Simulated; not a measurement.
# Ta2N: the cost of one run

Computed with an electronic-structure code (DFT PBE, scalar-relativistic, plane waves, PAW, unless a step's input says otherwise).

## (1) The starting structure

Symmetry: P-31m, No. 162, trigonal system. Conventional cell: a = 5.297 Å, b = 5.297 Å, c = 4.939 Å, α = 90.00°, β = 90.00°, γ = 120.00°. Ta (site symmetry m) is surrounded by 3 N at 2.15 to 2.16 Å. N (site symmetry 32) has 6 Ta at 2.16 Å as nearest neighbours. N (site symmetry -3m) has 6 Ta at 2.15 Å as nearest neighbours.

Structure file:

```cif
data_structure
_symmetry_space_group_name_H-M 'P-31m'
_symmetry_Int_Tables_number 162
_cell_length_a 5.2966
_cell_length_b 5.2966
_cell_length_c 4.9392
_cell_angle_alpha 90.000
_cell_angle_beta 90.000
_cell_angle_gamma 120.000
_cell_volume 120.00
loop_
_atom_site_label
_atom_site_type_symbol
_atom_site_symmetry_multiplicity
_atom_site_Wyckoff_symbol
_atom_site_fract_x
_atom_site_fract_y
_atom_site_fract_z
_atom_site_occupancy
Ta1 Ta 6 k 0.00000 0.66636 0.75362 1
N1 N 2 d 0.33333 0.66667 0.50000 1
N2 N 1 a 0.00000 0.00000 0.00000 1
```

The runs take a perfect supercell of 54 atoms; the defect goes to fractional position (0.111, 0.555, 0.377).

## (2) The perfect supercell

The input, input.yaml:

```yaml
crystal:
  lattice:
    - [7.944858, 4.586966, 0.0]
    - [-7.944858, 4.586966, 0.0]
    - [0.0, 0.0, 9.878365]
  atoms:
    - { symbol: Ta, position: [0.110908, 0.555454, 0.376809] }
    - { symbol: Ta, position: [0.110908, 0.555454, 0.876809] }
    - { symbol: Ta, position: [0.444241, 0.222121, 0.376809] }
    - { symbol: Ta, position: [0.444241, 0.222121, 0.876809] }
    - { symbol: Ta, position: [0.777574, 0.888787, 0.376809] }
    - { symbol: Ta, position: [0.777574, 0.888787, 0.876809] }
    - { symbol: Ta, position: [0.111213, 0.222426, 0.376809] }
    - { symbol: Ta, position: [0.111213, 0.222426, 0.876809] }
    - { symbol: Ta, position: [0.444546, 0.889092, 0.376809] }
    - { symbol: Ta, position: [0.444546, 0.889092, 0.876809] }
    - { symbol: Ta, position: [0.777879, 0.555759, 0.376809] }
    - { symbol: Ta, position: [0.777879, 0.555759, 0.876809] }
    - { symbol: Ta, position: [0.111213, 0.888787, 0.376809] }
    - { symbol: Ta, position: [0.111213, 0.888787, 0.876809] }
    - { symbol: Ta, position: [0.444546, 0.555454, 0.376809] }
    - { symbol: Ta, position: [0.444546, 0.555454, 0.876809] }
    - { symbol: Ta, position: [0.777879, 0.222121, 0.376809] }
    - { symbol: Ta, position: [0.777879, 0.222121, 0.876809] }
    - { symbol: Ta, position: [0.222426, 0.111213, 0.123191] }
    - { symbol: Ta, position: [0.222426, 0.111213, 0.623191] }
    - { symbol: Ta, position: [0.555759, 0.777879, 0.123191] }
    - { symbol: Ta, position: [0.555759, 0.777879, 0.623191] }
    - { symbol: Ta, position: [0.889092, 0.444546, 0.123191] }
    - { symbol: Ta, position: [0.889092, 0.444546, 0.623191] }
    - { symbol: Ta, position: [0.222121, 0.444241, 0.123191] }
    - { symbol: Ta, position: [0.222121, 0.444241, 0.623191] }
    - { symbol: Ta, position: [0.555454, 0.110908, 0.123191] }
    - { symbol: Ta, position: [0.555454, 0.110908, 0.623191] }
    - { symbol: Ta, position: [0.888787, 0.777574, 0.123191] }
    - { symbol: Ta, position: [0.888787, 0.777574, 0.623191] }
    - { symbol: Ta, position: [0.222121, 0.777879, 0.123191] }
    - { symbol: Ta, position: [0.222121, 0.777879, 0.623191] }
    - { symbol: Ta, position: [0.555454, 0.444546, 0.123191] }
    - { symbol: Ta, position: [0.555454, 0.444546, 0.623191] }
    - { symbol: Ta, position: [0.888787, 0.111213, 0.123191] }
    - { symbol: Ta, position: [0.888787, 0.111213, 0.623191] }
    - { symbol: "N", position: [0.0, 0.333333, 0.25] }
    - { symbol: "N", position: [0.0, 0.333333, 0.75] }
    - { symbol: "N", position: [0.333333, 0.0, 0.25] }
    - { symbol: "N", position: [0.333333, 0.0, 0.75] }
    - { symbol: "N", position: [0.666667, 0.666667, 0.25] }
    - { symbol: "N", position: [0.666667, 0.666667, 0.75] }
    - { symbol: "N", position: [0.0, 0.666667, 0.25] }
    - { symbol: "N", position: [0.0, 0.666667, 0.75] }
    - { symbol: "N", position: [0.333333, 0.333333, 0.25] }
    - { symbol: "N", position: [0.333333, 0.333333, 0.75] }
    - { symbol: "N", position: [0.666667, 0.0, 0.25] }
    - { symbol: "N", position: [0.666667, 0.0, 0.75] }
    - { symbol: "N", position: [0.0, 0.0, 0.0] }
    - { symbol: "N", position: [0.0, 0.0, 0.5] }
    - { symbol: "N", position: [0.333333, 0.666667, 0.0] }
    - { symbol: "N", position: [0.333333, 0.666667, 0.5] }
    - { symbol: "N", position: [0.666667, 0.333333, 0.0] }
    - { symbol: "N", position: [0.666667, 0.333333, 0.5] }
basis:
  ecutwfc: 420
  fft_grid_basis: typed
kpoints:
  mp_grid: { grid: [3, 3, 1] }
hamiltonian:
  xc: pbe
  pseudopotentials: { kind: paw }
scf:
  occupations: { method: gaussian, width: 0.05 }
output:
  forces: true
  stress: false
  eigenvalues: true
  bader: false
  write_density: true
  volumetric_format: npy
```

The run is started by

```bash
dft run input.yaml --threads 8 --pin off --max-ram 16384MiB --backend cpu --events-out ev --progress --plain --runs-dir out
```

What time and memory should one allow on 8 threads of Arm Neoverse N1, shared host?

About 13 s, with a peak of 3.3 GiB.
